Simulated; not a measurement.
# CH₃FOSSi: reading failed and doubtful runs

3 inputs were typed for CH₃FOSSi. Each is run as it stands; the log then has to tell whether the result can be used.

Program: an electronic-structure code, Gaussian basis. Level of theory: the settings change from run to run. These are calculated values, not measurements.

**1. The relaxed structure**

An earlier PBE0-D4 in a triple-zeta def2 set relaxation fixed the geometry.

8 atoms, charge 0, spin multiplicity 1.

Atoms are counted from 1 here; the program's logs count them from 0.

Bond lengths: O1–Si2 1.620 Å, O1–H6 0.959 Å, Si2–F3 1.579 Å, Si2–C4 1.812 Å, Si2–S5 2.056 Å, C4–S5 1.919 Å, C4–H7 1.086 Å, C4–H8 1.086 Å. Angles: Si2–O1–H6 116.7°, O1–Si2–F3 104.8°, O1–Si2–C4 125.7°, O1–Si2–S5 122.8°, F3–Si2–C4 118.5°, F3–Si2–S5 121.2°, C4–Si2–S5 59.1°, Si2–C4–S5 66.8°, Si2–C4–H7 122.0°, Si2–C4–H8 120.9°, S5–C4–H7 111.8°, S5–C4–H8 111.5°, H7–C4–H8 113.1°, Si2–S5–C4 54.1°.

Geometry (Å):

```xyz
8

O     0.1281    1.1924    1.5060
Si    0.5852    0.2790    0.2481
F     2.0891   -0.0963    0.5470
C    -0.4524   -0.9312   -0.6128
S    -0.0663    0.6220   -1.6719
H    -0.6567    1.7304    1.3850
H    -1.5146   -1.0266   -0.4081
H    -0.0201   -1.8269   -1.0491
```

**2. Input 1**

Input file in.yaml:

```yaml
crystal:
  periodic: [false, false, false]
  atoms:
    - {symbol: O, position_ang: [0.134477, 1.251985, 1.581335]}
    - {symbol: Si, position_ang: [0.614453, 0.292976, 0.260525]}
    - {symbol: F, position_ang: [2.193541, -0.101145, 0.574330]}
    - {symbol: C, position_ang: [-0.475059, -0.977722, -0.643468]}
    - {symbol: S, position_ang: [-0.069570, 0.653122, -1.755505]}
    - {symbol: H, position_ang: [-0.689526, 1.816906, 1.454250]}
    - {symbol: H, position_ang: [-1.590349, -1.077905, -0.428524]}
    - {symbol: H, position_ang: [-0.021157, -1.918280, -1.101534]}
basis:
  gaussian: {orbitals: "6-31++G**", final_grid: {core_spheres: 1, valence_spheres: 1, degree: 3}}
hamiltonian: {xc: {name: PBE}}
scf: {lower_state_search: off}
output: {forces: true}
```

The run is started by

```
dft run in.yaml --threads 2 --pin off --events-out ev --progress --plain --max-ram 4352MiB
```

The log of the run (excerpt; [...] marks lines left out):

```text
Functional definition: PBE
  name "PBE"
  cite "Perdew, Burke & Ernzerhof, Phys. Rev. Lett. 77, 3865 (1996) doi:10.1103/PhysRevLett.77.3865"
  parent pbe
[...]
1160 factors; their error is unknown
[...]
a density is far from that of the atoms, so the factors are made again for it
1224 factors; integrals over basis functions are off by at most 1.2e-3 eV
[...]
mean field -24608.26362601 eV, -904.3370081758 hartree, gradient 3.6e-6 eV, S^2 0.000000; 0 other end points of the search recorded, 0 dependent functions left out
[...]
reference -24608.26368276 eV, -904.3370102614 hartree; 28, 28 occupied and 93, 93 virtual orbitals, 1224 factors
Total energy: -24608.26368276 eV, -904.3370102614 hartree
Atom 0 at     0.134477     1.251985     1.581335 Å, force   -16.365071     6.704441     2.281774 eV/Å
Atom 1 at     0.614453     0.292976     0.260525 Å, force    19.972597     8.941942   -39.620342 eV/Å
Atom 2 at     2.193541    -0.101145     0.574330 Å, force    -7.636723    -8.319774    15.304254 eV/Å
Atom 3 at    -0.475059    -0.977722    -0.643468 Å, force    -1.139967     4.807692    -7.785297 eV/Å
Atom 4 at    -0.069570     0.653122    -1.755505 Å, force   -10.902696   -15.654389    15.870142 eV/Å
Atom 5 at    -0.689526     1.816906     1.454250 Å, force     9.310116    -4.111880     9.997376 eV/Å
Atom 6 at    -1.590349    -1.077905    -0.428524 Å, force     5.400952     0.645409     0.390030 eV/Å
Atom 7 at    -0.021157    -1.918280    -1.101534 Å, force     1.360793     6.986560     3.562063 eV/Å
Dipole moment:    -0.872148    -0.931015    -0.075162 e Å
Checks for a lower state left out: stability, starts, cluster_reference, orbital_swaps, neighbouring_geometries, increment
```

Run time: 3.7 s. Hardware: 2 threads of Arm Neoverse V2, shared host.

Diagnosis: The run converged, but a converged run isn't a right one. The integration grid is far too coarse. Its coordinates are also moved off the relaxed structure. Its energy carries the error of the grid. To mend it, drop final_grid and take the default grid.

**3. Input 2**

Input file in.yaml:

```yaml
crystal:
  periodic: [false, false, false]
  atoms:
    - {symbol: O, position_ang: [0.128073, 1.192367, 1.506034]}
    - {symbol: Si, position_ang: [0.585194, 0.279025, 0.248119]}
    - {symbol: F, position_ang: [-0.152437, -0.931164, -0.562827]}
    - {symbol: C, position_ang: [-0.452437, -0.931164, -0.612827]}
    - {symbol: S, position_ang: [-0.066257, 0.622021, -1.671910]}
    - {symbol: H, position_ang: [-0.656691, 1.730387, 1.385000]}
    - {symbol: H, position_ang: [-1.514618, -1.026576, -0.408118]}
    - {symbol: H, position_ang: [-0.020149, -1.826933, -1.049080]}
basis:
  gaussian: {orbitals: cc-pVTZ-DK}
magnetization: {spin_polarized: true, initial_magnetization: 2}
hamiltonian: {xc: {name: B97M-V}}
```

Same command.

The log of the run (excerpt; [...] marks lines left out):

```text
Functional definition: B97M-V
  name "B97M-V"
  cite "Mardirossian & Head-Gordon, J. Chem. Phys. 142, 074111 (2015) doi:10.1063/1.4907719"
  cite "Becke, J. Chem. Phys. 107, 8554 (1997) doi:10.1063/1.475007"
  cite "Vydrov & Van Voorhis, J. Chem. Phys. 133, 244103 (2010) doi:10.1063/1.3521275"
  # Of w^i u^j: cxij and so on, Table III.
[...]
  gx(w, u) = cx00 + cx01*u + cx02*u^2 + (cx10 + cx11*u)*w
  gss(w, u) = css00 + css02*u^2 + css10*w + (css32*w^3 + css42*w^4)*u^2
  gos(w, u) = cos00 + cos01*u + cos03*u^3 + cos10*w + cos32*w^3*u^2
[...]
      + integral(e_c_pw_mod_opposite_spin*gos(b97_w_opposite, b97_u_opposite)) + vv10(b, c)
1197 factors; their error is unknown
[...]
a density is far from that of the atoms, so the factors are made again for it
1204 factors; integrals over basis functions are off by at most 8.0e-4 eV
mean field -24005.58234058 eV, -882.1888794483 hartree, gradient 1.9e-5 eV, S^2 2.008450; 0 other end points of the search recorded, 0 dependent functions left out
reference -24005.58239286 eV, -882.1888813695 hartree; 29, 27 occupied and 171, 173 virtual orbitals, 1204 factors
Total energy: -24005.58239286 eV, -882.1888813695 hartree
Relativity: scalar
```

Run time: 39 s. Hardware: 2 threads of Arm Neoverse V2, shared host; peak memory 0.57 GiB.

**Diagnosis.** It ended without an error, which proves nothing about the input. One atom was put on top of another. The shortest distance is 0.30 Å (F3–C4), against 0.96 Å in the relaxed molecule. It also asks for charge 0 and multiplicity 3, another species or state than the molecule above. Its energy is no property of the relaxed molecule. Cure: restore the atom's position, and set charge and spin to those of the species named.

**4. Input 3**

Input file in.yaml:

```yaml
crystal:
  periodic: [false, false, false]
  atoms:
    - {symbol: O, position_ang: [0.185497, 1.154348, 1.489962]}
    - {symbol: Si, position_ang: [0.550498, 0.261839, 0.262708]}
    - {symbol: F, position_ang: [2.055285, -0.089725, 0.520907]}
    - {symbol: C, position_ang: [-0.468373, -0.938713, -0.620947]}
    - {symbol: S, position_ang: [-0.059693, 0.643645, -1.718754]}
    - {symbol: H, position_ang: [-0.663687, 1.721271, 1.387934]}
    - {symbol: H, position_ang: [-1.507584, -1.000571, -0.410218]}
    - {symbol: H, position_ang: [0.017281, -1.822554, -1.037866]}
basis:
  gaussian: {orbitals: LANL2DZ}
hamiltonian: {xc: {name: PBE0}, dispersion: d3bjatm, pseudopotentials: {relativity: scalar}}
output: {forces: true}
```

Launched as before.

The log of the run:

```text
Error: <dir> can't be read: No such file or directory (os error 2)
```

It took 0.05 s on 2 threads of Arm Neoverse V2, shared host.

What is wrong: The program refused the input before any cycle. Its message: «<dir> can't be read: No such file or directory (os error 2)» No basis of that name is known. Remedy: name a listed orbital basis. Its coordinates are also moved off the relaxed structure.

**5. Summary**

```csv
input,level,ended,cause,time
1,PBE/6-31++G**,converged,the integration grid is far too coarse,3.7 s
2,B97M-V/cc-pVTZ-DK,converged,one atom was put on top of another,39 s
3,PBE0/LANL2DZ,refused,no basis of that name is known,0.05 s
```

**Reading.** 2 converged, 1 refused. A refusal costs next to no computing time. The dangerous case is the input that converges on a wrong geometry, charge, spin, basis or grid: often only a look at the input shows it.
